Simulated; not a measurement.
# BP: a trial structure relaxed, part 2 of 3

The task: take a trial cell of BP to zero force and stress.

DFT PBE, scalar-relativistic, plane waves, PAW. The steps go on from the part before.

**3. A loose first relaxation**

input.yaml reads:

```yaml
crystal:
  lattice:
    - [3.799, 0.0, 0.0]
    - [0.0, 3.799, 0.0]
    - [0.0, 0.0, 3.799]
  atoms:
    - { symbol: B, position: [0.0, 0.5, 0.0] }
    - { symbol: B, position: [0.0, 0.0, 0.5] }
    - { symbol: B, position: [0.5, 0.0, 0.0] }
    - { symbol: P, position: [0.5, 0.0, 0.5] }
    - { symbol: P, position: [0.5, 0.5, 0.0] }
    - { symbol: P, position: [0.0, 0.5, 0.5] }
basis:
  ecutwfc: 420
kpoints:
  mp_grid: { grid: [4, 4, 4] }
hamiltonian:
  xc: pbe
scf:
  occupations: { method: gaussian, width: 0.1 }
  lower_state_search: "off"
output:
  forces: true
  stress: true
  eigenvalues: true
relax:
  adjacent_minimum: "off"
  f_tol: 0.04
  max_steps: 70
  cell: { stress_tol: 0.4 }
```

On the command line:

```sh
$ dft run input.yaml --threads 1 --pin off --max-ram 2048MiB --backend cpu --events-out ev --progress --plain --runs-dir out
```

Log:

```text
Warning: RAYON_NUM_THREADS=1 ignored (pool sized by the plan → 1); use --threads N
Engine: dft, aarch64-unknown-linux-gnu
Pseudopotentials: kind: paw
Pseudopotential: B, paw, valence charge 3, recommended cutoff 420 eV (normal), B.paw
Pseudopotential: P, paw, valence charge 5, recommended cutoff 420 eV (normal), P.paw
Functional definition: PBE
  parameter kappa = 0.804
  parameter beta = 0.06672455060314922
  exchange = pbe_x(kappa = kappa, mu = beta*pi^2/3)
  correlation = pbe_c(beta = beta)
Crystal: 6 atoms, lattice volume = 54.829 Å³
Basis set: ecut = 420 eV, 1045 PW (Γ), exchange–correlation on 54×54×54 points (8 copies of the dense FFT grid, shifted against one another)
Bands: 18, of which v1, the nominal top of the filled ones, is band 12 counted from 1 (11 counted from 0)
Symmetry: 48 space group operations
Space group: Pm-3m (ITA 221), of the structure as read, at distance tolerance 3.8e-5 Å
k-points: 10 of 64
Non-local potential: B, projectors of the file, l = 0: 2, l = 1: 2, l = 2: 1
Non-local potential: P, projectors of the file, l = 0: 2, l = 1: 2, l = 2: 2
PAW form: soft (Blöchl's): semilocal exchange-correlation on the pseudo side does not see the compensation charge
PAW one-centre angular grid: B, 110 points (default); XC on 64 Gauss nodes
PAW one-centre angular grid: P, 110 points (default); XC on 64 Gauss nodes
Initial density: superposition of atomic densities (neutral atoms: chi_scale 0, normalization atom), corrected by the library's trained network
Initial wavefunctions: pseudopotential atomic-orbital guess
Functional: x = pbe(κ = 0.804, μ = 0.2195149727645171), c = pbe(β = 0.06672455060314922)
SCF iter   1: F=—  HF=-2727.504575 eV  |F-HF|=—  |Δ(HF+E_count)|=         —  Δρ=1.40e-2  dr2=2.28e-1  ethr=1.77e-3  ⟨swp⟩=7.2  Hψ=1183  notcnv=0
preconditioner: auto → Resta (q_TF=auto, 2.377 Å⁻¹)  ε∞=6.3  [insulator: Δε(μ)=0.244 eV  Ē_g=10.640 eV  σ=0.100 eV  W_gap=0.90  n_scr=18 (ndim 8)  ℏωp=24.6 eV  f_vac=0.000  D(μ)=1.48/eV (n_scr^D=6)  ε∞_Penn≈6.3]
SCF iter   2: F=—  HF=-2727.451186 eV  |F-HF|=—  |Δ(HF+E_count)|=   5.34e-2  Δρ=5.70e-3  dr2=3.31e-2  ethr=9.52e-4  ⟨swp⟩=1.9  Hψ=283  notcnv=0  defer=3
SCF iter   3: F=—  HF=-2727.444009 eV  |F-HF|=—  |Δ(HF+E_count)|=   7.18e-3  Δρ=1.72e-3  dr2=1.65e-3  ethr=1.38e-4  ⟨swp⟩=2.5  Hψ=249  notcnv=0  defer=3
SCF iter   4: F=—  HF=-2727.443930 eV  |F-HF|=—  |Δ(HF+E_count)|=   7.88e-5  Δρ=4.63e-4  dr2=2.64e-4  ethr=6.89e-6  ⟨swp⟩=2.6  Hψ=275  notcnv=0  defer=3
SCF iter   5: F=—  HF=-2727.443898 eV  |F-HF|=—  |Δ(HF+E_count)|=   3.19e-5  Δρ=1.98e-4  dr2=4.12e-5  ethr=1.10e-6  ⟨swp⟩=2.1  Hψ=255  notcnv=0  defer=3
SCF iter   6: F=—  HF=-2727.443914 eV  |F-HF|=—  |Δ(HF+E_count)|=   1.58e-5  Δρ=3.13e-5  dr2=8.74e-7  ethr=1.72e-7  ⟨swp⟩=2.2  Hψ=249  notcnv=0  defer=5
SCF iter   7: F=-2727.443914 eV  HF=-2727.443914 eV  |F-HF|=5.48e-10  |Δ(HF+E_count)|=   1.60e-7  Δρ=2.04e-6  dr2=2.38e-9  ethr=4.17e-10  ⟨swp⟩=8.6  Hψ=869  notcnv=0
SCF 1 converged in 7 iterations: F = -2727.443914 eV  dr2 = 2.38e-9
relax step   1: F+E_penalty+E_count = -2727.44391395 eV  Δ(F+E_penalty+E_count) = +0.000e0 eV  max|allowed force component| = 1.933e-29 eV/Å  Δτ_max = 0.0000 Å  P = +40.768 GPa  Ω = 54.829 Å³  (7 SCF iters, dr2 threshold 1.00e-7 eV, accepted)
Crystal: 6 atoms, lattice volume = 59.291 Å³
Basis set: ecut = 420 eV, 1189 PW (Γ), exchange–correlation on 54×54×54 points (8 copies of the dense FFT grid, shifted against one another)
Initial density: handed on by an earlier stage of this run
Initial wavefunctions: those handed on with the density
iter 1 solved again at ethr=1.14e-3 eV; its pass at ethr=3.10e-3 eV (dr2=2.74e-1 eV) is discarded
SCF iter   1: F=—  HF=-2728.350313 eV  |F-HF|=—  |Δ(HF+E_count)|=         —  Δρ=1.62e-2  dr2=2.79e-1  ethr=1.14e-3  ⟨swp⟩=1.0  Hψ=1161  notcnv=0
preconditioner: auto → Resta (q_TF=auto, 2.347 Å⁻¹)  ε∞=6.5  [insulator: Δε(μ)=0.155 eV  Ē_g=10.078 eV  σ=0.100 eV  W_gap=0.71  n_scr=18 (ndim 8)  ℏωp=23.6 eV  f_vac=0.000  D(μ)=2.73/eV (n_scr^D=26)  ε∞_Penn≈6.5]
SCF iter   2: F=—  HF=-2728.282541 eV  |F-HF|=—  |Δ(HF+E_count)|=   6.78e-2  Δρ=4.85e-3  dr2=1.81e-2  ethr=1.14e-3  ⟨swp⟩=2.9  Hψ=327  notcnv=0
preconditioner: auto → Kerker (q_TF=auto, 2.347 Å⁻¹)  [metal: Δε(μ)=0.023 eV  Ē_g=10.067 eV  σ=0.100 eV  W_gap=0.13  n_scr=18 (ndim 8)  ℏωp=23.6 eV  f_vac=0.000  D(μ)=4.53/eV (n_scr^D=56)]
SCF iter   3: F=—  HF=-2728.276890 eV  |F-HF|=—  |Δ(HF+E_count)|=   5.65e-3  Δρ=2.00e-3  dr2=3.24e-3  ethr=7.56e-5  ⟨swp⟩=1.7  Hψ=267  notcnv=0
SCF iter   4: F=—  HF=-2728.275811 eV  |F-HF|=—  |Δ(HF+E_count)|=   1.08e-3  Δρ=3.21e-4  dr2=6.79e-5  ethr=1.35e-5  ⟨swp⟩=2.8  Hψ=303  notcnv=0
SCF iter   5: F=—  HF=-2728.275821 eV  |F-HF|=—  |Δ(HF+E_count)|=   1.01e-5  Δρ=7.34e-5  dr2=2.93e-6  ethr=2.83e-7  ⟨swp⟩=1.9  Hψ=257  notcnv=0
SCF iter   6: F=-2728.275822 eV  HF=-2728.275822 eV  |F-HF|=2.05e-8  |Δ(HF+E_count)|=   9.65e-7  Δρ=1.39e-5  dr2=1.02e-7  ethr=2.50e-9  ⟨swp⟩=7.0  Hψ=829  notcnv=0
SCF 2 converged in 6 iterations: F = -2728.275822 eV  dr2 = 1.02e-7
relax step   2: F+E_penalty+E_count = -2728.27582174 eV  Δ(F+E_penalty+E_count) = -8.319e-1 eV  max|allowed force component| = 7.861e-31 eV/Å  Δτ_max = 0.0000 Å  P = +20.714 GPa  Ω = 59.291 Å³  energy of the carried Pulay correction = -4.605e-3 eV  (6 SCF iters, dr2 threshold 6.00e-7 eV, accepted)
Crystal: 6 atoms, lattice volume = 64.724 Å³
Basis set: ecut = 420 eV, 1309 PW (Γ), exchange–correlation on 54×54×54 points (8 copies of the dense FFT grid, shifted against one another)
iter 1 solved again at ethr=9.73e-4 eV; its pass at ethr=3.10e-3 eV (dr2=2.34e-1 eV) is discarded
SCF iter   1: F=—  HF=-2728.769383 eV  |F-HF|=—  |Δ(HF+E_count)|=         —  Δρ=1.45e-2  dr2=2.37e-1  ethr=9.73e-4  ⟨swp⟩=1.0  Hψ=1144  notcnv=0
preconditioner: auto → Kerker (q_TF=auto, 2.313 Å⁻¹)  [metal: Δε(μ)=0.080 eV  Ē_g=9.480 eV  σ=0.100 eV  W_gap=0.42  n_scr=18 (ndim 8)  ℏωp=22.6 eV  f_vac=0.000  D(μ)=2.92/eV (n_scr^D=26)]
SCF iter   2: F=—  HF=-2728.711632 eV  |F-HF|=—  |Δ(HF+E_count)|=   5.78e-2  Δρ=6.55e-3  dr2=4.88e-2  ethr=9.73e-4  ⟨swp⟩=2.6  Hψ=281  notcnv=0
preconditioner: auto → Resta (q_TF=auto, 2.313 Å⁻¹)  ε∞=6.7  [insulator: Δε(μ)=0.104 eV  Ē_g=9.466 eV  σ=0.100 eV  W_gap=0.51  n_scr=18 (ndim 8)  ℏωp=22.6 eV  f_vac=0.000  D(μ)=2.98/eV (n_scr^D=26)  ε∞_Penn≈6.7]
SCF iter   3: F=—  HF=-2728.697089 eV  |F-HF|=—  |Δ(HF+E_count)|=   1.45e-2  Δρ=1.23e-3  dr2=1.26e-3  ethr=2.03e-4  ⟨swp⟩=2.7  Hψ=293  notcnv=0
SCF iter   4: F=—  HF=-2728.696871 eV  |F-HF|=—  |Δ(HF+E_count)|=   2.19e-4  Δρ=4.74e-4  dr2=3.11e-4  ethr=5.26e-6  ⟨swp⟩=2.3  Hψ=322  notcnv=0
SCF iter   5: F=—  HF=-2728.696775 eV  |F-HF|=—  |Δ(HF+E_count)|=   9.52e-5  Δρ=8.25e-5  dr2=3.46e-6  ethr=1.30e-6  ⟨swp⟩=2.5  Hψ=277  notcnv=0
SCF iter   6: F=-2728.696776 eV  HF=-2728.696776 eV  |F-HF|=9.76e-9  |Δ(HF+E_count)|=   8.15e-7  Δρ=1.31e-5  dr2=1.30e-7  ethr=2.50e-9  ⟨swp⟩=6.8  Hψ=929  notcnv=0
SCF 3 converged in 6 iterations: F = -2728.696776 eV  dr2 = 1.30e-7
relax step   3: F+E_penalty+E_count = -2728.69677612 eV  Δ(F+E_penalty+E_count) = -4.210e-1 eV  max|allowed force component| = 7.034e-30 eV/Å  Δτ_max = 0.0000 Å  P = +4.731 GPa  Ω = 64.724 Å³  energy of the carried Pulay correction = -9.751e-3 eV  (6 SCF iters, dr2 threshold 6.00e-7 eV, accepted)
Crystal: 6 atoms, lattice volume = 67.103 Å³
Basis set: ecut = 420 eV, 1357 PW (Γ), exchange–correlation on 54×54×54 points (8 copies of the dense FFT grid, shifted against one another)
iter 1 solved again at ethr=1.45e-4 eV; its pass at ethr=3.10e-3 eV (dr2=3.48e-2 eV) is discarded
SCF iter   1: F=—  HF=-2728.733236 eV  |F-HF|=—  |Δ(HF+E_count)|=         —  Δρ=5.59e-3  dr2=3.50e-2  ethr=1.45e-4  ⟨swp⟩=1.0  Hψ=1138  notcnv=0
preconditioner: auto → Kerker (q_TF=auto, 2.299 Å⁻¹)  [metal: Δε(μ)=0.075 eV  Ē_g=9.235 eV  σ=0.100 eV  W_gap=0.39  n_scr=18 (ndim 8)  ℏωp=22.2 eV  f_vac=0.000  D(μ)=3.04/eV (n_scr^D=26)]
SCF iter   2: F=—  HF=-2728.724819 eV  |F-HF|=—  |Δ(HF+E_count)|=   8.42e-3  Δρ=2.45e-3  dr2=6.54e-3  ethr=1.45e-4  ⟨swp⟩=1.7  Hψ=227  notcnv=0
SCF iter   3: F=—  HF=-2728.722840 eV  |F-HF|=—  |Δ(HF+E_count)|=   1.98e-3  Δρ=5.07e-4  dr2=2.45e-4  ethr=2.72e-5  ⟨swp⟩=2.5  Hψ=286  notcnv=0
SCF iter   4: F=—  HF=-2728.722725 eV  |F-HF|=—  |Δ(HF+E_count)|=   1.15e-4  Δρ=1.03e-4  dr2=1.03e-5  ethr=1.02e-6  ⟨swp⟩=2.9  Hψ=303  notcnv=0
SCF iter   5: F=—  HF=-2728.722724 eV  |F-HF|=—  |Δ(HF+E_count)|=   1.07e-6  Δρ=3.35e-5  dr2=9.85e-7  ethr=4.31e-8  ⟨swp⟩=2.8  Hψ=303  notcnv=0
SCF iter   6: F=-2728.722724 eV  HF=-2728.722724 eV  |F-HF|=2.61e-9  |Δ(HF+E_count)|=   4.22e-8  Δρ=5.62e-6  dr2=2.23e-8  ethr=2.50e-9  ⟨swp⟩=5.5  Hψ=792  notcnv=0
SCF 4 converged in 6 iterations: F = -2728.722724 eV  dr2 = 2.23e-8
relax step   4: F+E_penalty+E_count = -2728.72272376 eV  Δ(F+E_penalty+E_count) = -2.595e-2 eV  max|allowed force component| = 1.482e-30 eV/Å  Δτ_max = 0.0000 Å  P = -0.784 GPa  Ω = 67.103 Å³  energy of the carried Pulay correction = -1.186e-2 eV  (6 SCF iters, dr2 threshold 6.00e-7 eV, accepted)
Crystal: 6 atoms, lattice volume = 66.754 Å³
iter 1 solved again at ethr=3.06e-6 eV; its pass at ethr=3.10e-3 eV (dr2=7.33e-4 eV) is discarded
SCF iter   1: F=—  HF=-2728.724178 eV  |F-HF|=—  |Δ(HF+E_count)|=         —  Δρ=8.20e-4  dr2=7.52e-4  ethr=3.06e-6  ⟨swp⟩=1.2  Hψ=968  notcnv=0
preconditioner: auto → Kerker (q_TF=auto, 2.301 Å⁻¹)  [metal: Δε(μ)=0.090 eV  Ē_g=9.262 eV  σ=0.100 eV  W_gap=0.43  n_scr=18 (ndim 8)  ℏωp=22.3 eV  f_vac=0.000  D(μ)=3.76/eV (n_scr^D=32)]
SCF iter   2: F=—  HF=-2728.724005 eV  |F-HF|=—  |Δ(HF+E_count)|=   1.73e-4  Δρ=3.25e-4  dr2=1.08e-4  ethr=3.06e-6  ⟨swp⟩=1.7  Hψ=228  notcnv=0
SCF iter   3: F=—  HF=-2728.723927 eV  |F-HF|=—  |Δ(HF+E_count)|=   7.83e-5  Δρ=8.18e-5  dr2=6.40e-6  ethr=4.50e-7  ⟨swp⟩=2.4  Hψ=286  notcnv=0
SCF iter   4: F=-2728.723925 eV  HF=-2728.723925 eV  |F-HF|=4.70e-8  |Δ(HF+E_count)|=   1.90e-6  Δρ=1.55e-5  dr2=1.96e-7  ethr=2.50e-9  ⟨swp⟩=6.4  Hψ=883  notcnv=0
SCF 5 converged in 4 iterations: F = -2728.723925 eV  dr2 = 1.96e-7
relax step   5: F+E_penalty+E_count = -2728.72392468 eV  Δ(F+E_penalty+E_count) = -1.201e-3 eV  max|allowed force component| = 2.903e-31 eV/Å  Δτ_max = 0.0000 Å  P = -0.037 GPa  Ω = 66.754 Å³  energy of the carried Pulay correction = -1.156e-2 eV  (4 SCF iters, dr2 threshold 6.00e-7 eV, accepted)
Basis set: ecut = 420 eV, 1309 PW (Γ), exchange–correlation on 60×60×60 points (8 copies of the dense FFT grid, shifted against one another)
Initial wavefunctions: pseudopotential atomic-orbital guess (no wavefunctions were taken with the density)
iter 1 solved again at ethr=1.35e-7 eV; its pass at ethr=3.10e-3 eV (dr2=3.25e-5 eV) is discarded
SCF iter   1: F=—  HF=-2728.752231 eV  |F-HF|=—  |Δ(HF+E_count)|=         —  Δρ=5.62e-4  dr2=2.56e-5  ethr=1.35e-7  ⟨swp⟩=3.1  Hψ=1654  notcnv=0
preconditioner: auto → Kerker (q_TF=auto, 2.301 Å⁻¹)  [metal: Δε(μ)=0.091 eV  Ē_g=9.262 eV  σ=0.100 eV  W_gap=0.44  n_scr=18 (ndim 8)  ℏωp=22.3 eV  f_vac=0.000  D(μ)=3.66/eV (n_scr^D=32)]
SCF iter   2: F=—  HF=-2728.752333 eV  |F-HF|=—  |Δ(HF+E_count)|=   1.02e-4  Δρ=3.04e-4  dr2=6.80e-6  ethr=1.07e-7  ⟨swp⟩=2.6  Hψ=294  notcnv=0
SCF iter   3: F=—  HF=-2728.752375 eV  |F-HF|=—  |Δ(HF+E_count)|=   4.24e-5  Δρ=3.19e-5  dr2=1.05e-7  ethr=2.83e-8  ⟨swp⟩=2.0  Hψ=295  notcnv=0
SCF iter   4: F=—  HF=-2728.752378 eV  |F-HF|=—  |Δ(HF+E_count)|=   2.50e-6  Δρ=3.10e-6  dr2=4.04e-9  ethr=4.37e-10  ⟨swp⟩=2.0  Hψ=295  notcnv=0
SCF iter   5: F=-2728.752378 eV  HF=-2728.752378 eV  |F-HF|=8.64e-12  |Δ(HF+E_count)|=  8.35e-10  Δρ=4.84e-7  dr2=1.80e-10  ethr=1.60e-11  ⟨swp⟩=4.8  Hψ=703  notcnv=0
SCF 6 converged in 5 iterations: F = -2728.752378 eV  dr2 = 1.80e-10
relax step   6: F+E_penalty+E_count = -2728.75237783 eV  Δ(F+E_penalty+E_count) = -2.845e-2 eV  max|allowed force component| = 3.855e-31 eV/Å  Δτ_max = 0.0000 Å  P = +0.451 GPa  Ω = 66.754 Å³  stress off target by 4.51e-1 GPa  SCF on the basis re-selected at this cell (its energy is not comparable with the rows above)  (5 SCF iters)
basis re-selected at this cell: Δ(F+E_penalty+E_count) = -2.845e-2 eV, ΔP = +0.488 GPa vs the last step (what re-selecting the basis moved, of the pressure what is left beyond the Pulay correction that the steps carried, after the strain that the cell walked since its last selection, with what the two solves' SCF thresholds leave and, on support functions, any second-order correction that the steps lacked; it is no measure of the basis error at this ecutwfc). The dense FFT grid was sized anew with the basis: this SCF ran on 30×30×30 points, the steps before it on 27×27×27, so part of this shift can come from that change (see relax.cell in the input reference). This SCF's stress stands 4.51e-1 GPa from its target on what of the cell is left free (relax.cell.stress_tol is 4.00e-1 GPa) and its largest allowed force component is 3.86e-31 eV/Å (relax.f_tol is 4.00e-2 eV/Å): not within both, so this SCF does not close the relaxation
Crystal: 6 atoms, lattice volume = 66.964 Å³
Basis set: ecut = 420 eV, 1357 PW (Γ), exchange–correlation on 60×60×60 points (8 copies of the dense FFT grid, shifted against one another)
iter 1 solved again at ethr=1.08e-6 eV; its pass at ethr=3.10e-3 eV (dr2=2.59e-4 eV) is discarded
SCF iter   1: F=—  HF=-2728.752602 eV  |F-HF|=—  |Δ(HF+E_count)|=         —  Δρ=4.89e-4  dr2=2.68e-4  ethr=1.08e-6  ⟨swp⟩=1.3  Hψ=982  notcnv=0
preconditioner: auto → Kerker (q_TF=auto, 2.299 Å⁻¹)  [metal: Δε(μ)=0.088 eV  Ē_g=9.242 eV  σ=0.100 eV  W_gap=0.43  n_scr=18 (ndim 8)  ℏωp=22.2 eV  f_vac=0.000  D(μ)=3.56/eV (n_scr^D=32)]
SCF iter   2: F=—  HF=-2728.752537 eV  |F-HF|=—  |Δ(HF+E_count)|=   6.48e-5  Δρ=1.99e-4  dr2=4.12e-5  ethr=1.08e-6  ⟨swp⟩=1.9  Hψ=244  notcnv=0
SCF iter   3: F=—  HF=-2728.752525 eV  |F-HF|=—  |Δ(HF+E_count)|=   1.21e-5  Δρ=4.74e-5  dr2=2.16e-6  ethr=1.72e-7  ⟨swp⟩=2.4  Hψ=284  notcnv=0
SCF iter   4: F=-2728.752525 eV  HF=-2728.752525 eV  |F-HF|=4.89e-9  |Δ(HF+E_count)|=   6.41e-7  Δρ=8.47e-6  dr2=5.40e-8  ethr=2.12e-9  ⟨swp⟩=5.8  Hψ=838  notcnv=0
SCF 7 converged in 4 iterations: F = -2728.752525 eV  dr2 = 5.40e-8
relax step   7: F+E_penalty+E_count = -2728.75252455 eV  Δ(F+E_penalty+E_count) = -1.467e-4 eV  max|allowed force component| = 2.180e-30 eV/Å  Δτ_max = 0.0000 Å  P = +0.011 GPa  Ω = 66.964 Å³  energy of the carried Pulay correction = -1.547e-4 eV  (4 SCF iters, dr2 threshold 5.09e-7 eV, accepted)
iter 1 solved again at ethr=4.79e-8 eV; its pass at ethr=3.10e-3 eV (dr2=1.15e-5 eV) is discarded
SCF iter   1: F=—  HF=-2728.752591 eV  |F-HF|=—  |Δ(HF+E_count)|=         —  Δρ=1.16e-5  dr2=5.52e-8  ethr=4.79e-8  ⟨swp⟩=3.3  Hψ=1657  notcnv=0
preconditioner: auto → Kerker (q_TF=auto, 2.299 Å⁻¹)  [metal: Δε(μ)=0.089 eV  Ē_g=9.242 eV  σ=0.100 eV  W_gap=0.43  n_scr=18 (ndim 8)  ℏωp=22.2 eV  f_vac=0.000  D(μ)=3.63/eV (n_scr^D=32)]
SCF iter   2: F=—  HF=-2728.752587 eV  |F-HF|=—  |Δ(HF+E_count)|=   4.49e-6  Δρ=7.06e-6  dr2=2.69e-8  ethr=2.30e-10  ⟨swp⟩=2.4  Hψ=289  notcnv=0
SCF iter   3: F=-2728.752587 eV  HF=-2728.752587 eV  |F-HF|=3.46e-9  |Δ(HF+E_count)|=   3.93e-8  Δρ=1.42e-6  dr2=3.13e-10  ethr=1.60e-11  ⟨swp⟩=3.7  Hψ=813  notcnv=0
SCF 8 converged in 3 iterations: F = -2728.752587 eV  dr2 = 3.13e-10
relax step   8: F+E_penalty+E_count = -2728.75258662 eV  Δ(F+E_penalty+E_count) = -6.207e-5 eV  max|allowed force component| = 1.049e-30 eV/Å  Δτ_max = 0.0000 Å  P = +0.012 GPa  Ω = 66.964 Å³  stress off target by 1.16e-2 GPa  SCF on the basis re-selected at this cell (its energy is not comparable with the rows above)  (3 SCF iters)
basis re-selected at this cell: Δ(F+E_penalty+E_count) = -6.207e-5 eV, ΔP = +0.001 GPa vs the last step (what re-selecting the basis moved, of the pressure what is left beyond the Pulay correction that the steps carried, after the strain that the cell walked since its last selection, with what the two solves' SCF thresholds leave and, on support functions, any second-order correction that the steps lacked; it is no measure of the basis error at this ecutwfc). This SCF's stress stands 1.16e-2 GPa from its target on what of the cell is left free (relax.cell.stress_tol is 4.00e-1 GPa) and its largest allowed force component is 1.05e-30 eV/Å (relax.f_tol is 4.00e-2 eV/Å): within both
SCF converged after 3 iterations
Free energy (F): -2728.752587 eV
Harris-Foulkes:  -2728.752587 eV  (|F-HF|=3.46e-9)
Internal energy: -2728.734446 eV  (E = F + TS)
E sigma→0 (E₀):  -2728.743516 eV
Entropy (-TS):   -0.018141 eV (-3.023 meV/atom)
Fermi energy:    10.411905 eV
--- Per-component energies (eV) ---
  E_band       = 86.955776
  E_kinetic    = 354.190577
  E_local      = -149.626749  (includes V_loc(G=0)·N_el)
  E_nonlocal   = 136.368023
  E_hartree    = 36.580769
  E_xc         = -280.924173
  E_vxc        = -297.256442  (∫ρ·V_xc dr)
  E_paw        = -1942.934941  (= ΣΔE_a)
  E_vpaw       = -29.881254  (= ΣTr[D̂ρ^β])
  E_aug_tail   = 0.000005  (compensation charges beyond the density's cutoff)
  E_ewald      = -882.387957
  E_smearing   = -0.018141  (= −TS)
  E_closure    = -0.000000  (closes the sum)
  Σ components = -2728.752587   (vs F -2728.752587, Δ=0.00e0)
--- Forces (eV/Å), atoms counted from 1 ---
  atom   1  B     -0.00000000    -0.00000000    -0.00000000
  atom   2  B      0.00000000    -0.00000000     0.00000000
  atom   3  B      0.00000000    -0.00000000     0.00000000
  atom   4  P      0.00000000     0.00000000    -0.00000000
  atom   5  P      0.00000000     0.00000000     0.00000000
  atom   6  P      0.00000000    -0.00000000    -0.00000000
  max |Σ_I F_I| component: 3.53e-30 eV/Å
--- Stress (GPa, compression-positive) ---
        0.011610       0.000000      -0.000000
        0.000000       0.011610       0.000000
       -0.000000       0.000000       0.011610
  P = ⅓ Tr σ = 0.0116 GPa (0.116 kbar)
--- Band table (eV; the first three rows and the last of 10) ---
  k-point 0: bands = ["-6.1581", "-0.0015", "-0.0015", "2.1840", "2.1840", "2.1840", "5.9278", "5.9278", "5.9278", "7.4160", "9.5196", "9.5196", "11.1918", "11.1918", "11.1918", "14.4003", "14.4003", "14.4003"]
  k-point 1: bands = ["-5.6934", "-1.9897", "0.3112", "2.6198", "2.6198", "3.9872", "4.4156", "5.3183", "5.3183", "8.1387", "8.9537", "10.3973", "10.3973", "11.6066", "11.8771", "13.1124", "13.1124", "13.9510"]
  k-point 2: bands = ["-4.6255", "-3.8624", "0.7781", "3.2403", "3.6802", "3.6802", "4.0048", "4.0048", "5.9164", "6.1346", "10.4860", "10.4860", "11.6644", "11.8285", "11.8285", "12.7781", "13.4003", "13.9316"]
  k-point 9: bands = ["-1.9889", "-1.9889", "-1.9889", "0.2646", "0.2646", "0.2646", "2.7167", "5.1623", "10.9838", "10.9838", "10.9838", "12.5292", "12.5292", "12.5292", "13.6522", "13.6522", "14.3599", "14.3599"]
--- Relaxed structure (6 steps of the walk, 6 accepted, 2 SCFs on fresh bases) ---
  F+E_penalty+E_count = -2728.75258662 eV   max|allowed force component| = 1.049e-30 eV/Å   (the final SCF, on the basis selected at the relaxed cell)
  cell:  # Å, volume = 66.9637 Å³
    - [4.060814093030688, -9.30866139787164e-34, -8.987673073807101e-34]
    - [-9.30866139787164e-34, 4.060814093030688, 1.2839532962581572e-34]
    - [1.0271626370065257e-33, 1.2839532962581572e-34, 4.060814093030688]
  atoms:
    - { symbol: B, position: [4.844256535851773e-34, 0.5, 7.32271336814759e-35] }
    - { symbol: B, position: [4.844256535851842e-34, -1.6898569311110483e-34, 0.5] }
    - { symbol: B, position: [0.5, 1.3518855448889404e-34, 5.632856437034932e-36] }
    - { symbol: P, position: [0.5, 1.013914158666361e-34, 0.5] }
    - { symbol: P, position: [0.5, 0.5, -2.8164282185180025e-35] }
    - { symbol: P, position: [-1.4758083865036264e-33, 0.5, 0.5] }
```

Wall time 6.1 s (1 thread of Arm Neoverse V2, shared host); peak memory 0.29 GiB.

Step by step:

| step | energy from step 1 (eV/cell) | largest force component (eV/Å) | pressure (GPa) | volume (Å³) |
| --- | --- | --- | --- | --- |
| 1 | 0.0000 | 0.0000 | 40.77 | 54.83 |
| 2 | -0.8319 | 0.0000 | 20.71 | 59.29 |
| 3 | -1.2529 | 0.0000 | 4.73 | 64.72 |
| 4 | -1.2788 | 0.0000 | -0.78 | 67.10 |
| 5 | -1.2800 | 0.0000 | -0.04 | 66.75 |
| 6 | -1.3085 | 0.0000 | 0.45 | 66.75 |
| 7 | -1.3086 | 0.0000 | 0.01 | 66.96 |
| 8 | -1.3087 | 0.0000 | 0.01 | 66.96 |

Step 1 is the start. Steps 6, 8 each repeat the geometry before them on a plane-wave basis chosen anew, so the energy can jump there without any move.

|  | before | after | change |
| --- | --- | --- | --- |
| a (Å) | 3.799 | 4.061 | +6.9 % |
| b (Å) | 3.799 | 4.061 | +6.9 % |
| c (Å) | 3.799 | 4.061 | +6.9 % |
| volume (Å³/atom) | 9.14 | 11.16 | +22.1 % |
| shortest distance (Å) | 1.899 | 2.030 | +6.9 % |
| space group (0.01 Å) | Pm-3m | Pm-3m | same |

Forces and stress were held to the start's 48 operations: a distortion of lower symmetry was not tested.

[end of part 2 of 3]
